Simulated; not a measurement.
**Sr₂SeS: a line through an energy map**

Aim: follow the energy of Sr2SeS (R-3m, No. 166; 4 atoms in the cell) along one coordinate, strain +e along z and -e/2 along x and y, with the other held at amplitude of mode 4 (108 cm⁻¹) = −0.1 Å.

Method: DFT LDA, scalar-relativistic, plane waves, PAW.

1 further run of the same task is left out (set aside as unsound or not needed).

**1. Starting point**

The structure is trigonal, space group R-3m (No. 166). Conventional cell: a = 4.249 Å, b = 4.249 Å, c = 20.841 Å, α = 90.00°, β = 90.00°, γ = 120.00°. Sr (site symmetry 3m) is surrounded by 3 S at 2.97 Å and 3 Se at 3.04 Å. Se (site symmetry -3m) has 6 Sr at 3.04 Å as nearest neighbours. Around S (site symmetry -3m) lie 6 Sr at 2.97 Å.

Coordinates:

```cif
data_structure
_symmetry_space_group_name_H-M 'P 1'
_symmetry_Int_Tables_number 1
_cell_length_a 7.3674
_cell_length_b 7.3674
_cell_length_c 7.3674
_cell_angle_alpha 33.523
_cell_angle_beta 33.523
_cell_angle_gamma 33.523
_cell_volume 108.64
loop_
_atom_site_label
_atom_site_type_symbol
_atom_site_fract_x
_atom_site_fract_y
_atom_site_fract_z
_atom_site_occupancy
Sr1 Sr 0.24714 0.24714 0.24714 1
Sr2 Sr 0.75286 0.75286 0.75286 1
Se1 Se 0.00000 0.00000 0.00000 1
S1 S 0.50000 0.50000 0.50000 1
```

It goes back to an entry of the Materials Project, which need not be the stable form.

This cell was relaxed beforehand with the same method: volume 27.16 Å³/atom, gap on the mesh 1.99 eV.

**2. Plan of the line**

The energy is mapped over a normal mode and a strain (zone-centre modes of the cell shown) (x along [1 0 0], y along [1 2 0], z along [0 0 1] of the conventional cell).

First coordinate, amplitude of mode 4 (108 cm⁻¹), largest displacement in the unstrained cell: 5 values from −0.2 Å. Second coordinate, strain +e along z and -e/2 along x and y: 5 values from −7.0 %.

Nothing else is relaxed (the pattern is fixed in fractional coordinates). Energies count from the relaxed high-symmetry cell. Points are written as (first, second).

The modes come from a phonon run on the reference cell, made beforehand.

The patterns, per unit of each coordinate (Å):

| atom | x1 | y1 | z1 |
| --- | --- | --- | --- |
| Sr1 | 1.000 | 0.000 | 0.000 |
| Sr2 | -1.000 | 0.000 | 0.000 |
| Se3 | 0.000 | 0.000 | 0.000 |
| S4 | 0.000 | 0.000 | 0.000 |

**3. The run at (−0.1 Å, −7.0 %)**

input.yaml

```yaml
crystal:
  lattice:
    - [2.1990477898, 1.2696208334, 6.4606161025]
    - [-2.1990477898, 1.2696208334, 6.4606161025]
    - [0.0, -2.5392416668, 6.4606161025]
  atoms:
    - { symbol: Sr, position: [0.223729256, 0.2705597526, 0.2471445043] }
    - { symbol: Sr, position: [0.776270744, 0.7294402474, 0.7528554957] }
    - { symbol: Se, position: [0.0, 0.0, 0.0] }
    - { symbol: S, position: [0.5, 0.5, 0.5] }
basis:
  ecutwfc: 420
kpoints:
  mp_grid: { grid: [9, 9, 9] }
hamiltonian:
  xc: lda
  pseudopotentials: { kind: paw }
scf:
  occupations: { method: gaussian, width: 0.05 }
output:
  forces: true
  stress: true
  eigenvalues: true
```

Launch:

```bash
$ dft run input.yaml --threads 1 --pin off --max-ram 2048MiB --backend cpu --events-out ev --progress --plain --runs-dir out
```

Standard output, cut to the lines that bear on the results:

```text
Warning: RAYON_NUM_THREADS=1 ignored (pool sized by the plan → 1); use --threads N
[...]
Pseudopotentials: kind: paw
Pseudopotential: Sr, paw, valence charge 10, recommended cutoff 420 eV (normal), Sr.paw
Pseudopotential: Se, paw, valence charge 16, recommended cutoff 420 eV (normal), Se.paw
Pseudopotential: S, paw, valence charge 6, recommended cutoff 420 eV (normal), S.paw
Functional definition: SPW92
[...]
Crystal: 4 atoms, lattice volume = 108.227 Å³
Basis set: ecut = 420 eV, 2151 PW (Γ), FFT grids on a1−a3, a2−a3, a3
Bands: 26, of which v1, the nominal top of the filled ones, is band 21 counted from 1 (20 counted from 0)
Symmetry: 2 space group operations
Space group: P-1 (ITA 2), of the structure as read, at distance tolerance 4.8e-5 Å
k-points: 365 of 729
[...]
SCF iter   1: F=—  HF=-13150.013117 eV  |F-HF|=—  |Δ(HF+E_count)|=         —  Δρ=5.29e-3  dr2=3.02e-2  ethr=1.77e-3  ⟨swp⟩=10.5  Hψ=55980  notcnv=0
[...]
SCF iter   7: F=-13150.005572 eV  HF=-13150.005572 eV  |F-HF|=3.58e-10  |Δ(HF+E_count)|=   7.85e-8  Δρ=2.42e-6  dr2=6.74e-9  ethr=2.38e-10  ⟨swp⟩=5.8  Hψ=38394  notcnv=0
[...]
SCF converged after 7 iterations
Free energy (F): -13150.005572 eV
[...]
E sigma→0 (E₀):  -13150.005572 eV
Fermi energy:    7.839172 eV
[...]
--- Forces (eV/Å), atoms counted from 1 ---
  atom   1  Sr     0.43292780    -0.00419824    -0.03669845
  atom   2  Sr    -0.43292780     0.00419824     0.03669845
  atom   3  Se     0.00000000     0.00000000     0.00000000
  atom   4  S      0.00000000     0.00000000     0.00000000
[...]
--- Stress (GPa, compression-positive) ---
       -1.154715      -0.226922      -0.097692
       -0.226922      -1.314219       0.164935
       -0.097692       0.164935       3.091931
  P = ⅓ Tr σ = 0.2077 GPa (2.077 kbar)
--- Band table (eV; the first three rows and the last of 365) ---
  k-point 0: bands = ["-38.9822", "-38.9789", "-38.9744", "-38.9715", "-38.9681", "-26.7486", "-26.7166", "-9.2373", "-8.8017", "-8.7894", "-8.7529", "-8.7494", "-8.7381", "-4.5659", "-3.5439", "3.9214", "5.1023", "5.1339", "6.6015", "6.6357", "6.9503", "9.8940", "10.3546", "10.3769", "11.2945"]
[...]
```

Run time: 99 s. Hardware: 1 thread of Arm Neoverse N1, shared host; peak memory 0.88 GiB.

That is 154 meV from the zero.

**4. The run at (−0.1 Å, −3.5 %)**

Changes to input.yaml since step 3:

```diff
@@ -2,5 +2,5 @@
   lattice:
-    - [2.1990477898, 1.2696208334, 6.4606161025]
-    - [-2.1990477898, 1.2696208334, 6.4606161025]
-    - [0.0, -2.5392416668, 6.4606161025]
+    - [2.1618658224, 1.2481538145, 6.7037575687]
+    - [-2.1618658224, 1.2481538145, 6.7037575687]
+    - [0.0, -2.496307629, 6.7037575687]
   atoms:
```

Launch:

```bash
$ dft run input.yaml --threads 1 --pin off --max-ram 2048MiB --backend cpu --events-out ev --progress --plain --runs-dir out
```

Standard output, cut to the lines that bear on the results:

```text
Warning: RAYON_NUM_THREADS=1 ignored (pool sized by the plan → 1); use --threads N
[...]
[... 5 set-up lines as earlier in the session ...]
[...]
Crystal: 4 atoms, lattice volume = 108.534 Å³
Basis set: ecut = 420 eV, 2105 PW (Γ), FFT grids on a1−a3, a2−a3, a3
Bands: 26, of which v1, the nominal top of the filled ones, is band 21 counted from 1 (20 counted from 0)
[... 2 set-up lines as earlier in the session ...]
k-points: 365 of 729
[...]
SCF iter   1: F=—  HF=-13150.097805 eV  |F-HF|=—  |Δ(HF+E_count)|=         —  Δρ=5.32e-3  dr2=3.12e-2  ethr=1.77e-3  ⟨swp⟩=10.4  Hψ=55456  notcnv=0
[...]
SCF iter   7: F=-13150.089843 eV  HF=-13150.089843 eV  |F-HF|=7.69e-10  |Δ(HF+E_count)|=   8.09e-8  Δρ=2.29e-6  dr2=6.63e-9  ethr=2.38e-10  ⟨swp⟩=5.9  Hψ=37944  notcnv=0
[...]
SCF converged after 7 iterations
Free energy (F): -13150.089843 eV
[...]
E sigma→0 (E₀):  -13150.089843 eV
Fermi energy:    7.736070 eV
[...]
--- Forces (eV/Å), atoms counted from 1 ---
  atom   1  Sr     0.40630171    -0.00300741    -0.01476075
  atom   2  Sr    -0.40630171     0.00300741     0.01476075
  atom   3  Se     0.00000000     0.00000000     0.00000000
  atom   4  S      0.00000000     0.00000000     0.00000000
[...]
--- Stress (GPa, compression-positive) ---
       -0.534675      -0.184114      -0.076241
       -0.184114      -0.675222       0.172480
       -0.076241       0.172480       1.867220
  P = ⅓ Tr σ = 0.2191 GPa (2.191 kbar)
--- Band table (eV; the first three rows and the last of 365) ---
[... band rows left out ...]
[...]
```

Run time: 1.7 min. Hardware: 1 thread of Arm Neoverse N1, shared host; peak memory 0.88 GiB.

That is 70 meV from the zero.

**5. Changing settings: accuracy high, ecutwfc left out**

Changes to input.yaml since step 4:

```diff
@@ -10,4 +10,2 @@
     - { symbol: S, position: [0.5, 0.5, 0.5] }
-basis:
-  ecutwfc: 420
 kpoints:
@@ -21,3 +19,4 @@
   forces: true
+  eigenvalues: true
   stress: true
-  eigenvalues: true
+accuracy: high
```

Launch:

```bash
$ dft run input.yaml --threads 1 --pin off --max-ram 2048MiB --backend cpu --events-out ev --progress --plain --runs-dir out
```

Standard output, cut to the lines that bear on the results:

```text
Warning: RAYON_NUM_THREADS=1 ignored (pool sized by the plan → 1); use --threads N
[...]
[... 5 set-up lines as earlier in the session ...]
[...]
Crystal: 4 atoms, lattice volume = 108.534 Å³
Basis set: ecut = 420 eV, 2105 PW (Γ), FFT grids on a1−a3, a2−a3, a3
Bands: 26, of which v1, the nominal top of the filled ones, is band 21 counted from 1 (20 counted from 0)
[... 2 set-up lines as earlier in the session ...]
k-points: 365 of 729
[...]
SCF iter   1: F=—  HF=-13150.097807 eV  |F-HF|=—  |Δ(HF+E_count)|=         —  Δρ=5.32e-3  dr2=3.12e-2  ethr=1.77e-3  ⟨swp⟩=10.4  Hψ=55455  notcnv=0
[...]
SCF iter   9: F=-13150.089845 eV  HF=-13150.089845 eV  |F-HF|=1.27e-11  |Δ(HF+E_count)|=  1.73e-10  Δρ=1.30e-7  dr2=1.27e-11  ethr=1.00e-12  ⟨swp⟩=5.0  Hψ=33956  notcnv=0
[...]
SCF converged after 9 iterations
Free energy (F): -13150.089845 eV
[...]
E sigma→0 (E₀):  -13150.089845 eV
Fermi energy:    7.736046 eV
[...]
--- Forces (eV/Å), atoms counted from 1 ---
  atom   1  Sr     0.40629667    -0.00300754    -0.01476766
  atom   2  Sr    -0.40629667     0.00300754     0.01476766
  atom   3  Se     0.00000000     0.00000000     0.00000000
  atom   4  S      0.00000000     0.00000000     0.00000000
[...]
--- Stress (GPa, compression-positive) ---
       -0.534650      -0.184114      -0.076241
       -0.184114      -0.675195       0.172480
       -0.076241       0.172480       1.867268
  P = ⅓ Tr σ = 0.2191 GPa (2.191 kbar)
--- Band table (eV; the first three rows and the last of 365) ---
[... band rows left out ...]
[...]
```

Run time: 2.1 min. Hardware: 1 thread of Arm Neoverse N1, shared host; peak memory 0.9 GiB.

| run | ending | energy change | pressure (GPa) | gap (eV) | force (eV/Å) | cycles | time |
| --- | --- | --- | --- | --- | --- | --- | --- |
| step 4 | converged | 0 | 0.2 | 1.92 | 0.41 | 7 | 1.7 min |
| variant | converged | 0.0 meV/atom | 0.2 | 1.92 | 0.41 | 9 | 2.1 min |

The changed keys (accuracy and ecutwfc) make no visible difference here (energy 0.0 meV/atom).

**6. The run at (−0.1 Å, 0.0 %)**

Changes to input.yaml since step 4:

```diff
@@ -2,5 +2,5 @@
   lattice:
-    - [2.1618658224, 1.2481538145, 6.7037575687]
-    - [-2.1618658224, 1.2481538145, 6.7037575687]
-    - [0.0, -2.496307629, 6.7037575687]
+    - [2.1246838549, 1.2266867956, 6.9468990349]
+    - [-2.1246838549, 1.2266867956, 6.9468990349]
+    - [0.0, -2.4533735911, 6.9468990349]
   atoms:
```

Launch:

```bash
$ dft run input.yaml --threads 1 --pin off --max-ram 2048MiB --backend cpu --events-out ev --progress --plain --runs-dir out
```

Standard output, cut to the lines that bear on the results:

```text
Warning: RAYON_NUM_THREADS=1 ignored (pool sized by the plan → 1); use --threads N
[...]
[... 5 set-up lines as earlier in the session ...]
[...]
Crystal: 4 atoms, lattice volume = 108.635 Å³
Basis set: ecut = 420 eV, 2135 PW (Γ), FFT grids on a1−a3, a2−a3, a3
Bands: 26, of which v1, the nominal top of the filled ones, is band 21 counted from 1 (20 counted from 0)
[... 2 set-up lines as earlier in the session ...]
k-points: 365 of 729
[...]
SCF iter   1: F=—  HF=-13150.130489 eV  |F-HF|=—  |Δ(HF+E_count)|=         —  Δρ=5.33e-3  dr2=3.17e-2  ethr=1.77e-3  ⟨swp⟩=10.3  Hψ=55116  notcnv=0
[...]
SCF iter   7: F=-13150.122283 eV  HF=-13150.122283 eV  |F-HF|=1.15e-9  |Δ(HF+E_count)|=   7.82e-8  Δρ=2.21e-6  dr2=6.46e-9  ethr=2.38e-10  ⟨swp⟩=5.9  Hψ=37666  notcnv=0
[...]
SCF converged after 7 iterations
Free energy (F): -13150.122283 eV
[...]
E sigma→0 (E₀):  -13150.122283 eV
Fermi energy:    7.702049 eV
[...]
--- Forces (eV/Å), atoms counted from 1 ---
  atom   1  Sr     0.37878942    -0.00195926     0.00354251
  atom   2  Sr    -0.37878942     0.00195926    -0.00354251
  atom   3  Se     0.00000000     0.00000000     0.00000000
  atom   4  S      0.00000000     0.00000000     0.00000000
[...]
--- Stress (GPa, compression-positive) ---
        0.223347      -0.144899      -0.053817
       -0.144899       0.101576       0.175877
       -0.053817       0.175877       0.306324
  P = ⅓ Tr σ = 0.2104 GPa (2.104 kbar)
--- Band table (eV; the first three rows and the last of 365) ---
[... band rows left out ...]
[...]
```

Run time: 98 s. Hardware: 1 thread of Arm Neoverse N1, shared host; peak memory 0.89 GiB.

Energy on the map's scale: 38 meV.

**7. The same system, input altered**

Changes to input.yaml since step 6:

```diff
@@ -18,6 +18,7 @@
 scf:
-  occupations: { method: gaussian, width: 0.05 }
+  occupations: { method: fixed }
+  max_iter: 75
 output:
   forces: true
+  eigenvalues: true
   stress: true
-  eigenvalues: true
```

Launch:

```bash
$ dft run input.yaml --threads 1 --pin off --max-ram 2048MiB --backend cpu --events-out ev --progress --plain --runs-dir out
```

Standard output, cut to the lines that bear on the results:

```text
Warning: RAYON_NUM_THREADS=1 ignored (pool sized by the plan → 1); use --threads N
[...]
[... 5 set-up lines as earlier in the session ...]
[...]
Crystal: 4 atoms, lattice volume = 108.635 Å³
Basis set: ecut = 420 eV, 2135 PW (Γ), FFT grids on a1−a3, a2−a3, a3
Bands: 26, of which v1, the nominal top of the filled ones, is band 21 counted from 1 (20 counted from 0)
[... 2 set-up lines as earlier in the session ...]
k-points: 365 of 729
[...]
SCF iter   1: F=—  HF=-13150.131526 eV  |F-HF|=—  |Δ(HF+E_count)|=         —  Δρ=5.35e-3  dr2=3.23e-2  ethr=1.77e-3  ⟨swp⟩=6.2  Hψ=43638  notcnv=0  defer=934
[...]
SCF iter   7: F=-13150.122283 eV  HF=-13150.122283 eV  |F-HF|=1.27e-11  |Δ(HF+E_count)|=   7.88e-8  Δρ=1.97e-6  dr2=5.00e-9  ethr=2.38e-10  ⟨swp⟩=9.7  Hψ=48472  notcnv=0
[...]
SCF converged after 7 iterations
Free energy (F): -13150.122283 eV
[...]
E sigma→0 (E₀):  -13150.122283 eV
Fermi energy:    6.715620 eV
[...]
--- Forces (eV/Å), atoms counted from 1 ---
  atom   1  Sr     0.37878890    -0.00195948     0.00354275
  atom   2  Sr    -0.37878890     0.00195948    -0.00354275
  atom   3  Se     0.00000000     0.00000000     0.00000000
  atom   4  S      0.00000000     0.00000000     0.00000000
[...]
--- Stress (GPa, compression-positive) ---
        0.223343      -0.144899      -0.053817
       -0.144899       0.101572       0.175876
       -0.053817       0.175876       0.306320
  P = ⅓ Tr σ = 0.2104 GPa (2.104 kbar)
--- Band table (eV; the first three rows and the last of 365) ---
[... band rows left out ...]
[...]
```

It took 94 s on 1 thread of Arm Neoverse N1, shared host; peak memory 0.87 GiB.

**8. Checking the result**

The run converged and reported no error. Convergence says nothing about whether the input makes sense.

Fixed occupations are right only where a gap separates filled from empty bands at every k-point. This system has one (1.97 eV on the mesh), so they are sound here.

The occupations need no remedy; a run with other occupations serves as a check.

| run | ending | energy change | pressure (GPa) | gap (eV) | force (eV/Å) | cycles | time |
| --- | --- | --- | --- | --- | --- | --- | --- |
| step 6 | converged | 0 | 0.2 | 1.97 | 0.38 | 7 | 98 s |
| altered | converged | 0.0 meV/atom (σ→0) | 0.2 | 1.97 | 0.38 | 7 | 94 s |

The changed input (smearing) leaves the energy the same to the digits printed.

(Part 1 of 2 ends here.)
